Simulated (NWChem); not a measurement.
# H2 (hydrogen) at 6 levels

Aim: a comparison of 6 runs (HF/def2-SVP, revPBE/aug-cc-pVTZ, B2PLYP/6-31G, B3LYP/aug-cc-pVTZ, r2SCAN/aug-cc-pVTZ, MP3/aug-cc-pVTZ) of H2 (hydrogen). 

The calculation is run with NWChem 7.3.0.

3 further runs of the same task are left out: 3 set aside as unsound or not needed.

**Experimental background.**

H₂ is two protons held by a single σ bond made of one electron pair, and its light nuclei make zero-point motion and isotopic mass matter in almost every measured energy. Coulomb explosion imaging of a supersonic jet gives an equilibrium distance of 1.34 a.u., from a Morse fit to the measured potential [9]. This is unusually short against the accepted value of about 1.4 a.u. and is a poor test of a calculated bond length.

The strength of the bond has been measured very precisely in D₂. Laser spectroscopy of a supersonic beam gives an adiabatic ionization energy of 124745.39374 ± 0.00003 cm⁻¹ between rovibrational ground levels, and a thermochemical cycle then gives D₀ = 36748.36228 ± 0.00003 cm⁻¹ for the centroid of the N = 0 level [5]. The static well depth of D₂ is greater than D₀ by the zero-point energy, roughly 0.19 eV. The static adiabatic ionization energy lies above the measured one by roughly 0.09 eV, because the ion is more weakly bound and has less zero-point energy.

Rotation of H₂ appears in the Raman spectrum of para-enriched gas at about 3 bar and room temperature, with lines at 355 (J = 0→2), 586 (1→3), 812 (2→4) and 1032 cm⁻¹ (3→5) [6]. High in the ground-state well, the v = 11 levels of H₂ with J = 1, 3, 4 and 5 lie at 32937.7554 ± 0.0016, 33186.4791 ± 0.0016, 33380.1025 ± 0.0033 and 33615.5371 ± 0.0018 cm⁻¹ above v = 0, J = 0; they were extracted from two-photon EF–X transitions using known EF level energies [7]. They test the anharmonic part of the potential, not a harmonic frequency.

Electronic excitation weakens the bond. In VUV absorption of D₂, the B state has its v = 0 and v = 1 levels (J = 0) at 90633.47 and 91575.79 cm⁻¹ above the ground level, each ± 0.03 cm⁻¹ [4], a much smaller vibrational spacing than in the ground state. The C ¹Πᵤ⁻ level with v = 0, J = 1 lies at 99424.672 ± 0.006 cm⁻¹, an earlier laser value quoted in [4]. The Q(1) line of the D–X (0,0) band of D₂ is at 113162.66 ± 0.06 cm⁻¹ [8].

Electron energy loss shows broader envelopes. Fits averaged over beam energies of 14–25 keV put the main excitation peak at 12.67 ± 0.02 eV in H₂ and 12.80 ± 0.04 eV in D₂, for gas at about 30 K [2]. A fit with three excitation peaks at 18.6 keV, on gas with 96 % D₂, gives 11.793 ± 0.020, 12.730 ± 0.005 and 14.875 ± 0.011 eV [3]. The two D₂ values near 12.8 eV are not the same quantity: the first is the only excitation peak in its fit, the second is one of three.

The closed shell interacts only weakly with rare gases. At room temperature, the second virial coefficient of the deuteron shielding of dilute D₂, after subtraction of an estimated bulk susceptibility term, is −0.55 ± 0.20 in He, 0.27 ± 0.09 in Ne and −3.78 ± 0.62 ppm mL/mol in Ar [1]. The Ne value is a small difference of two large terms and is opposite in sign to the calculated −0.38 ppm mL/mol, so its sign is not secure.

Sources

[1] "Weak intermolecular interactions in gas-phase NMR" (2011, arXiv:1107.5261)
[2] "Electron scattering on hydrogen and deuterium molecules at 14-25 keV by the "Troitsk nu-mass" experiment" (2016, arXiv:1603.04243)
[3] "Precision measurement of the electron energy-loss function in tritium and deuterium gas for the KATRIN experiment" (2021, arXiv:2105.06930)
[4] "VUV Fourier-transform absorption study of the Lyman and Werner bands in D2" (2012, arXiv:1204.3024)
[5] "Improved Ionization and Dissociation Energies of the Deuterium Molecule" (2022, arXiv:2202.00532)
[6] "Reconversion of Parahydrogen Gas in Surfactant-Coated Glass NMR Tubes" (2023, doi:10.3390/molecules28052329)
[7] "Precision measurements and test of molecular theory in highly excited vibrational states of H2 (v = 11)" (2016, doi:10.1007/s00340-016-6570-1)
[8] "VUV Spectroscopic Study of the D^1\Pi State of Molecular Deuterium" (2013, arXiv:1301.0415)
[9] "Determination of the He-He, Ne-Ne, Ar-Ar, and H$_{2}$ interaction potential by wave function imaging" (2018, arXiv:1802.02787)

This is context; the session makes no direct comparison.

## (1) Starting point

H2 has 2 atoms, charge 0, and is taken as a singlet. As SMILES, `[H][H]`. Geometry: relaxed at PBE0-D4/def2-TZVP.

Bond lengths: H1–H2 0.746 Å.

## (2) Energy and gradient at HF/def2-SVP (run 1)

File calc.nw:

```
START calc
TITLE "H2"
memory 2200 mb
charge 0

GEOMETRY noautosym nocenter noautoz
  H     0.319300   -0.099200    0.165500
  H    -0.319300    0.099200   -0.165500
END

BASIS spherical bse
  * library def2-SVP
END

SCF
  singlet
  rhf
  thresh 1e-08
  maxiter 80
  noprint "final vectors analysis"
END

TASK scf gradient
```

Run with:

```bash
$ nwchem calc.nw > calc.out
```

What it wrote:

```text
[...]
  functions       =    10
[...]
  wavefunction    = RHF
[...]
         Total SCF energy =     -1.128928126547
      One-electron energy =     -2.495101096202
      Two-electron energy =      0.656958677267
 Nuclear repulsion energy =      0.709214292389
        Time for solution =      0.0s
[...]
                         RHF ENERGY GRADIENTS
    atom               coordinates                        gradient
                 x          y          z           x          y          z
   1 H       0.603390  -0.187461   0.312750   -0.000511   0.000159  -0.000265
   2 H      -0.603390   0.187461  -0.312750    0.000511  -0.000159   0.000265
[...]
```

Run time: 0.65 s. Hardware: 1 thread of Intel Xeon Platinum 8488C (Sapphire Rapids), shared host; peak memory 0.096 GiB.

## (3) Energy and forces at revPBE/aug-cc-pVTZ (run 2)

File h2.nw:

```
start h2
title "H2 revPBE"
memory total 2200 mb

geometry units angstroms noautosym nocenter noautoz
 H     0.319300   -0.099200    0.165500
 H    -0.319300    0.099200   -0.165500
end

basis spherical bse
 * library aug-cc-pVTZ
end

dft
 xc revpbe cpbe96
 grid xfine
 convergence energy 1e-08
 iterations 100
 mulliken
 print low
end

task dft gradient
```

Run with:

```bash
$ nwchem h2.nw > h2.out
```

What it wrote:

```text
[...]
 d= 0,ls=0.0,diis     1     -1.1744081679 -1.88D+00  1.29D-03  1.70D-02     0.4
[...]
 d= 0,ls=0.0,diis     5     -1.1766041653 -9.26D-11  1.10D-08  3.56D-13     1.5
         Total DFT energy =       -1.176604165277
      One electron energy =       -2.498442944674
           Coulomb energy =        1.314478596631
    Exchange-Corr. energy =       -0.701854109623
 Nuclear repulsion energy =        0.709214292389
[...]
      Total Density - Mulliken Population Analysis
     ---------------------------------------------
    Atom       Charge   Shell Charges
 -----------   ------   -------------------------------------------------------
    1 H    1     1.00   0.26  0.49  0.22  0.00  0.00  0.01  0.00  0.00  0.00
    2 H    1     1.00   0.26  0.49  0.22  0.00  0.00  0.01  0.00  0.00  0.00
[...]
                         DFT ENERGY GRADIENTS
    atom               coordinates                        gradient
                 x          y          z           x          y          z
   1 H       0.603390  -0.187461   0.312750   -0.001188   0.000369  -0.000616
   2 H      -0.603390   0.187461  -0.312750    0.001188  -0.000369   0.000616
 Task  times  cpu:        1.9s     wall:        1.9s
 Total times  cpu:        1.9s     wall:        1.9s
```

Run time: 2.5 s. Hardware: 1 thread of Intel Xeon Platinum 8488C (Sapphire Rapids), shared host; peak memory 0.11 GiB.

Runs 3 to 5 aren't shown in full; the table further down has their settings and results.

## (4) The energy at MP3/aug-cc-pVTZ (run 6)

File h2.xyz:

```xyz
2
H2
H      0.319300    -0.099200     0.165500
H     -0.319300     0.099200    -0.165500
```

File h2.nw:

```
start h2
title "H2"
memory stack 880 mb heap 220 mb global 1100 mb
geometry units angstrom noautosym nocenter noautoz
  load format xyz h2.xyz
end
basis spherical bse
  * library aug-cc-pVTZ
end
scf
  nopen 0
  rhf
  thresh 1e-08
  maxiter 80
  noprint "final vectors analysis"
end
tce
  scf
  mbpt3
  maxiter 60
end
task tce energy
```

Run with:

```bash
$ nwchem h2.nw > h2.out
```

What it wrote:

```text
[...]
  functions       =    46
[...]
  wavefunction    = RHF
[...]
         Total SCF energy =     -1.132960137472
      One-electron energy =     -2.498799315917
      Two-electron energy =      0.656624886056
 Nuclear repulsion energy =      0.709214292389
        Time for solution =      0.2s
[...]
         Wavefunction type : Restricted Hartree-Fock
          No. of electrons :     2
[...]
         Spin multiplicity : singlet
[...]
```

Wall time 2 s (1 thread of Intel Xeon Platinum 8488C (Sapphire Rapids), shared host); peak memory 0.23 GiB.

## (5) The series

```
run               level  iteration cap  module  energy (Eh)  largest force (eV/Å)  wall time
  1         HF/def2-SVP             80     scf    -1.128928                 0.031     0.65 s
  2  revPBE/aug-cc-pVTZ            100     dft    -1.176604                 0.071      2.5 s
  3        B2PLYP/6-31G            100     dft    -1.160377                     –     0.81 s
  4   B3LYP/aug-cc-pVTZ            100     dft    -1.180017                 0.117      2.5 s
  5  r2SCAN/aug-cc-pVTZ            100     dft    -1.171298                 0.143      3.3 s
  6     MP3/aug-cc-pVTZ             80     tce    -1.170540                     –        2 s
```

## (6) Summary of results

```
                 quantity        value
      run 6: total energy  -1.17054 Eh
run 6: correlation energy    -37.6 mEh
```

**Reading.** Totals of different functionals can't be ranked against each other. All runs together took 12 s, the longest 3.3 s.
